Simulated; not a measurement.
# PIr2: energy and pressure over a range of volumes, part 2 of 2

Aim: scale the cell of PIr2 up and down at fixed shape and fractional positions, and get the equilibrium volume and bulk modulus with LAPW, PAW and all-electron datasets made for the crystal.

DFT LDA; a database cell (COD). «Crystal datasets» are all-electron PAW datasets made for this crystal. The steps go on from the part before.

### Step 10. Volume × 1.02, crystal datasets

File input.yaml:

```yaml
crystal:
  lattice:
    - [0.0, 2.7858283487, 2.7858283487]
    - [2.7858283487, 0.0, 2.7858283487]
    - [2.7858283487, 2.7858283487, 0.0]
  atoms:
    - { symbol: P, position: [0.0, 0.0, 0.0] }
    - { symbol: Ir, position: [0.25, 0.25, 0.25] }
    - { symbol: Ir, position: [0.75, 0.75, 0.75] }
kpoints:
  mp_grid: { grid: [11, 11, 11] }
scf:
  occupations: { method: fermi_dirac, width: 0.05 }
hamiltonian:
  xc: lda
  pseudopotentials: { kind: all_electron, datasets: crystal }
output:
  forces: true
  stress: true
  eigenvalues: true
  efg: { contact_densities: true }
```

Run with:

```
dft run input.yaml --threads 1 --pin off --max-ram 4096MiB --backend cpu --events-out ev --progress --plain --runs-dir out
```

Standard output, cut to the lines that bear on the results:

```text
[...]
band count auto-derived: 25 (N_el = 39.0; filled up to band 20; 24 by the electrons, moments and atoms)
Ir: output.efg is read without spin–orbit coupling, which moves field gradients at and beside such atoms by some per cent and up to a factor of two; PAW files take it under magnetization.noncollinear and magnetization.spin_orbit
[...]
Pseudopotentials: kind: all_electron
Pseudopotential: P, paw, valence charge 13, recommended cutoff 260 eV (normal), Koelling and Harmon's equation, gaussian nucleus
Pseudopotential: Ir, paw, valence charge 17, recommended cutoff 260 eV (normal), Koelling and Harmon's equation, gaussian nucleus
Functional definition: SPW92
[...]
Crystal: 3 atoms, lattice volume = 43.241 Å³
Basis set: ecut = 260 eV, 411 PW (Γ)
Bands: 25, of which v1, the nominal top of the filled ones, is band 20 counted from 1 (19 counted from 0)
Symmetry: 48 space group operations
[...]
  atom   3  Ir     0.00000000     0.00000000     0.00000000
[...]
--- Stress (GPa, compression-positive) ---
      -10.321717      -0.000000      -0.000000
       -0.000000     -10.321717       0.000000
        0.000000       0.000000     -10.321717
  P = ⅓ Tr σ = -10.3217 GPa (-103.217 kbar)
  It holds what live shells' own plane waves past their cutoff add
--- PAW observables at the nuclei: V_zz in 10²¹ V/m², potentials from the cell's mean, atoms counted from 1 ---
  atom   1  P  V_zz =    +0.000000   η = 0.0000   by run symmetry: forbidden
            electrostatic potential = -1504.891860 V   contact ρ = 15886.765164 e/Å³
  atom   2  Ir V_zz =    +0.000000   η = 0.0000   by run symmetry: forbidden
            electrostatic potential = -15785.406497 V   contact ρ = 11117087.471606 e/Å³
  atom   3  Ir V_zz =    +0.000000   η = 0.0000   by run symmetry: forbidden
            electrostatic potential = -15785.406497 V   contact ρ = 11117087.471606 e/Å³
--- Band table (eV; the first three rows and the last of 56) ---
[... band rows left out ...]
[...]
```

It took 9.7 s on 1 thread of Intel Xeon 6975P-C (Granite Rapids), shared host; peak memory 0.64 GiB.

Result: pressure -10.32 GPa; no gap.

### Step 11. Volume × 1.06, LAPW

File input.yaml:

```yaml
crystal:
  lattice:
    - [0.0, 2.821778486, 2.821778486]
    - [2.821778486, 0.0, 2.821778486]
    - [2.821778486, 2.821778486, 0.0]
  atoms:
    - { symbol: P, position: [0.0, 0.0, 0.0] }
    - { symbol: Ir, position: [0.25, 0.25, 0.25] }
    - { symbol: Ir, position: [0.75, 0.75, 0.75] }
kpoints:
  mp_grid: { grid: [11, 11, 11] }
  band_path:
    path:
      - [0.0, 0.0, 0.0]
      - [0.5, 0.0, 0.5]
      - [0.625, 0.25, 0.625]
      - [0.375, 0.375, 0.75]
      - [0.0, 0.0, 0.0]
      - [0.5, 0.5, 0.5]
      - [0.5, 0.25, 0.75]
      - [0.5, 0.0, 0.5]
    npoints: 5
scf:
  occupations: { method: fermi_dirac, width: 0.05 }
hamiltonian:
  xc: lda
  pseudopotentials: { kind: all_electron, lapw: { basis_error: 0.001 } }
output:
  forces: true
  stress: true
  eigenvalues: true
```

Run with:

```
dft run input.yaml --threads 1 --pin off --max-ram 4096MiB --backend cpu --events-out ev --progress --plain --runs-dir out
```

Standard output, cut to the lines that bear on the results:

```text
LAPW: plane waves up to 8.471 Å⁻¹, error target 1.0e-3 eV per atom; small_component_spin mean_spin; P in spheres of 1.067 Å, 13 of its electrons in bands, Dirac shells []; Ir in spheres of 1.376 Å, 41 of its electrons in bands, Dirac shells []
[...]
[... 4 set-up lines as earlier in the session ...]
[...]
Crystal: 3 atoms, lattice volume = 44.936 Å³
Basis set: ecut = 273.36576407031805 eV, 459 PW (Γ), exchange–correlation at level 2
Bands: 57, of which v1, the nominal top of the filled ones, is band 48 counted from 1 (47 counted from 0)
[... 1 set-up line as earlier in the session ...]
Space group: Fm-3m (ITA 225), of the structure as read, at distance tolerance 3.6e-5 Å
k-points: 56 of 1331
[...]
the basis was enlarged: its passes take 758.7 KiB over the memory plan, 1 of 1 planned eigensolver slots
[...]
SCF iter  10: F=-978788.949892 eV  HF=-978788.949892 eV  |F-HF|=7.57e-9  |Δ(HF+E_count)|=   6.87e-9  Δρ=9.34e-6  dr2=2.99e-8  ethr=2.05e-10  ⟨swp⟩=2.6  Hψ=9194  notcnv=0
[...]
NSCF: frozen V_eff on 36 k-points
SCF converged after 10 iterations
Free energy (F): -978788.949892 eV
[...]
E sigma→0 (E₀):  -978788.946891 eV
Entropy (-TS):   -0.006002 eV (-2.001 meV/atom)
Fermi energy:    23.310200 eV
[...]
--- Forces (eV/Å), atoms counted from 1 ---
  atom   1  P     -0.00000000    -0.00000000     0.00000000
  atom   2  Ir    -0.00000000     0.00000000     0.00000000
  atom   3  Ir    -0.00000000     0.00000000     0.00000000
[...]
--- Stress (GPa, compression-positive) ---
      -19.550343      -0.000000       0.000000
       -0.000000     -19.550343      -0.000000
        0.000000      -0.000000     -19.550343
  P = ⅓ Tr σ = -19.5503 GPa (-195.503 kbar)
--- Band table (eV; the first three rows and the last of 56) ---
[...]
```

Run time: 28 s. Hardware: 1 thread of Intel Xeon 6975P-C (Granite Rapids), shared host; peak memory 0.57 GiB.

Result: pressure -19.55 GPa; no gap.

### Step 12. Volume × 1.06, PAW

File input.yaml:

```yaml
crystal:
  lattice:
    - [0.0, 2.821778486, 2.821778486]
    - [2.821778486, 0.0, 2.821778486]
    - [2.821778486, 2.821778486, 0.0]
  atoms:
    - { symbol: P, position: [0.0, 0.0, 0.0] }
    - { symbol: Ir, position: [0.25, 0.25, 0.25] }
    - { symbol: Ir, position: [0.75, 0.75, 0.75] }
kpoints:
  mp_grid: { grid: [11, 11, 11] }
scf:
  occupations: { method: fermi_dirac, width: 0.05 }
hamiltonian:
  xc: lda
  pseudopotentials: { kind: paw }
output:
  forces: true
  stress: true
  eigenvalues: true
  efg: { contact_densities: true }
```

Run with:

```
dft run input.yaml --threads 1 --pin off --max-ram 4096MiB --backend cpu --events-out ev --progress --plain --runs-dir out
```

Standard output, cut to the lines that bear on the results:

```text
Ir: output.efg is read without spin–orbit coupling, which moves field gradients at and beside such atoms by some per cent and up to a factor of two; PAW files take it under magnetization.noncollinear and magnetization.spin_orbit
[...]
[... 4 set-up lines as earlier in the session ...]
[...]
Crystal: 3 atoms, lattice volume = 44.936 Å³
Basis set: ecut = 420 eV, 893 PW (Γ)
Bands: 24, of which v1, the nominal top of the filled ones, is band 20 counted from 1 (19 counted from 0)
[... 2 set-up lines as earlier in the session ...]
k-points: 56 of 1331
[...]
  atom   2  Ir    -0.00000000     0.00000000    -0.00000000
  atom   3  Ir     0.00000000     0.00000000     0.00000000
[...]
--- Stress (GPa, compression-positive) ---
      -19.613160       0.000000       0.000000
       -0.000000     -19.613160      -0.000000
        0.000000      -0.000000     -19.613160
  P = ⅓ Tr σ = -19.6132 GPa (-196.132 kbar)
--- PAW observables at the nuclei: V_zz in 10²¹ V/m², potentials from the cell's mean, atoms counted from 1 ---
  atom   1  P  V_zz =    +0.000000   η = 0.0000   by run symmetry: forbidden
            electrostatic potential = -1506.582041 V   contact ρ = 15874.687309 e/Å³
  atom   2  Ir V_zz =    +0.000000   η = 0.0000   by run symmetry: forbidden
            electrostatic potential = -15790.769257 V   contact ρ = 11123646.441226 e/Å³
  atom   3  Ir V_zz =    +0.000000   η = 0.0000   by run symmetry: forbidden
            electrostatic potential = -15790.769257 V   contact ρ = 11123646.441226 e/Å³
--- Band table (eV; the first three rows and the last of 56) ---
[... band rows left out ...]
[...]
```

Run time: 2.6 s. Hardware: 1 thread of Intel Xeon 6975P-C (Granite Rapids), shared host; peak memory 0.45 GiB.

Read from it: pressure -19.61 GPa; no gap.

### Step 13. Volume × 1.06, crystal datasets

Changes to input.yaml since step 12:

```diff
@@ -15,3 +15,3 @@
   xc: lda
-  pseudopotentials: { kind: paw }
+  pseudopotentials: { kind: all_electron, datasets: crystal }
 output:
```

Run with:

```
dft run input.yaml --threads 1 --pin off --max-ram 4096MiB --backend cpu --events-out ev --progress --plain --runs-dir out
```

Standard output, cut to the lines that bear on the results:

```text
[...]
band count auto-derived: 25 (N_el = 39.0; filled up to band 20; 24 by the electrons, moments and atoms)
Ir: output.efg is read without spin–orbit coupling, which moves field gradients at and beside such atoms by some per cent and up to a factor of two; PAW files take it under magnetization.noncollinear and magnetization.spin_orbit
[...]
[... 1 set-up line as earlier in the session ...]
Pseudopotential: P, paw, valence charge 5, recommended cutoff 260 eV (normal), Koelling and Harmon's equation, gaussian nucleus
[... 2 set-up lines as earlier in the session ...]
[...]
Crystal: 3 atoms, lattice volume = 44.936 Å³
Basis set: ecut = 260 eV, 411 PW (Γ)
Bands: 25, of which v1, the nominal top of the filled ones, is band 20 counted from 1 (19 counted from 0)
[... 1 set-up line as earlier in the session ...]
[...]
  atom   2  Ir     0.00000000    -0.00000000    -0.00000000
  atom   3  Ir     0.00000000     0.00000000     0.00000000
[...]
--- Stress (GPa, compression-positive) ---
      -19.550267       0.000000      -0.000000
       -0.000000     -19.550267       0.000000
       -0.000000      -0.000000     -19.550267
  P = ⅓ Tr σ = -19.5503 GPa (-195.503 kbar)
--- PAW observables at the nuclei: V_zz in 10²¹ V/m², potentials from the cell's mean, atoms counted from 1 ---
  atom   1  P  V_zz =    -0.000000   η = 0.0000   by run symmetry: forbidden
            electrostatic potential = -1503.714061 V   contact ρ = 15887.382564 e/Å³
  atom   2  Ir V_zz =    +0.000000   η = 0.0000   by run symmetry: forbidden
            electrostatic potential = -15784.299394 V   contact ρ = 11117070.550620 e/Å³
  atom   3  Ir V_zz =    +0.000000   η = 0.0000   by run symmetry: forbidden
            electrostatic potential = -15784.299394 V   contact ρ = 11117070.550620 e/Å³
--- Band table (eV; the first three rows and the last of 56) ---
[... band rows left out ...]
[...]
```

Run time: 8.8 s. Hardware: 1 thread of Intel Xeon 6975P-C (Granite Rapids), shared host; peak memory 0.59 GiB.

Result: pressure -19.55 GPa; no gap.

### Step 14. All volumes together

```
          method  volume (Å³/atom)  F above the lowest (meV/atom)  pressure (GPa)
            LAPW            13.566                            8.4            8.46
            LAPW            13.990                            0.0           -1.77
            LAPW            14.414                           16.3          -10.32
            LAPW            14.979                           69.7          -19.55
             PAW            13.566                            8.3            8.40
             PAW            13.990                            0.0           -1.84
             PAW            14.414                           16.5          -10.39
             PAW            14.979                           70.1          -19.61
crystal datasets            13.566                              –            8.46
crystal datasets            13.990                              –           -1.77
crystal datasets            14.414                              –          -10.32
crystal datasets            14.979                              –          -19.55
```

### Step 15. What came out

What follows sums up all 2 parts.

| quantity | value |
| --- | --- |
| equilibrium volume (LAPW) | 13.911 Å³/atom |
| bulk modulus (LAPW) | 317 GPa |
| its pressure derivative (LAPW) | 4.9 |
| equilibrium volume (PAW) | 13.908 Å³/atom |
| bulk modulus (PAW) | 317 GPa |
| its pressure derivative (PAW) | 4.9 |
| equilibrium volume (crystal datasets) | 13.910 Å³/atom |
| bulk modulus (crystal datasets) | 317 GPa |
| its pressure derivative (crystal datasets) | 4.9 |

What this shows: By LAPW, the pressure vanishes at 13.91 Å³/atom (-1.6 % from the starting cell) and the bulk modulus there is 317 GPa (Birch-Murnaghan, third order). PAW's volume lies -0.02 % and its modulus +0.1 % from LAPW's. No thermal or zero-point expansion is included. Spin-orbit coupling is left out, though the cell holds Ir; in elements this heavy it can shift bands and gaps by tenths of an eV.
